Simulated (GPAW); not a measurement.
The system is VGe3.

```
CELL_PARAMETERS angstrom
4.76800 0.00000 0.00000
0.00000 4.76800 0.00000
0.00000 0.00000 4.76800
ATOMIC_POSITIONS crystal
Ge 0.00000 0.50000 0.25000
Ge 0.00000 0.50000 0.75000
Ge 0.50000 0.25000 0.00000
Ge 0.75000 0.00000 0.50000
Ge 0.50000 0.75000 0.00000
Ge 0.25000 0.00000 0.50000
V 0.50000 0.50000 0.50000
V 0.00000 0.00000 0.00000
```

Base run:

* Program: GPAW 26.7.0
* Functional: PBE
* Potentials or basis: GPAW PAW data sets (gpaw-data 1.2.1)
* Cutoff: 450 eV
* Basis: pw
* k mesh: 5 × 5 × 5
* Occupations: fermi-dirac, width 0.05 eV
* Spin: collinear spin, ferromagnetic start
* Starting moments: [0.0, 0.0, 0.0, 0.0, 0.0, 0.0, 3.0, 3.0] μB

Its results: band gap on the k mesh none (metal or under the smearing width); pressure 28.7 GPa; net moment 2.39 μB per cell; site moments Ge -0.01; V +1.04 μB.

Question: The run is repeated on the same cell with these changes: functional from PBE to LDA; potentials or basis from GPAW PAW data sets (gpaw-data 1.2.1) to the program's PAW data sets (release 1.2.1) made for this functional. What comes out?

Answer: Band gap on the k mesh none (metal or under the smearing width); pressure 17.7 GPa; net moment 1.95 μB per cell; site moments Ge -0.01; V +0.83 μB.

Caveats: the cutoff is short for stress and forces, so pressures can be off by a GPa or more; the pressure on the cell as given is tens of GPa (some runs); so large a pressure means that the cell lies far from this level's equilibrium, or that cutoff or potentials fall short (some runs).

Wall-clock times with 8 atoms in the input: LDA single point, 54 s; PBE single point, 56 s. They ran on one thread of Arm Neoverse V2. The times give a sense of scale, and aren't a controlled comparison. The hosts were shared with other jobs, which can slow a run.
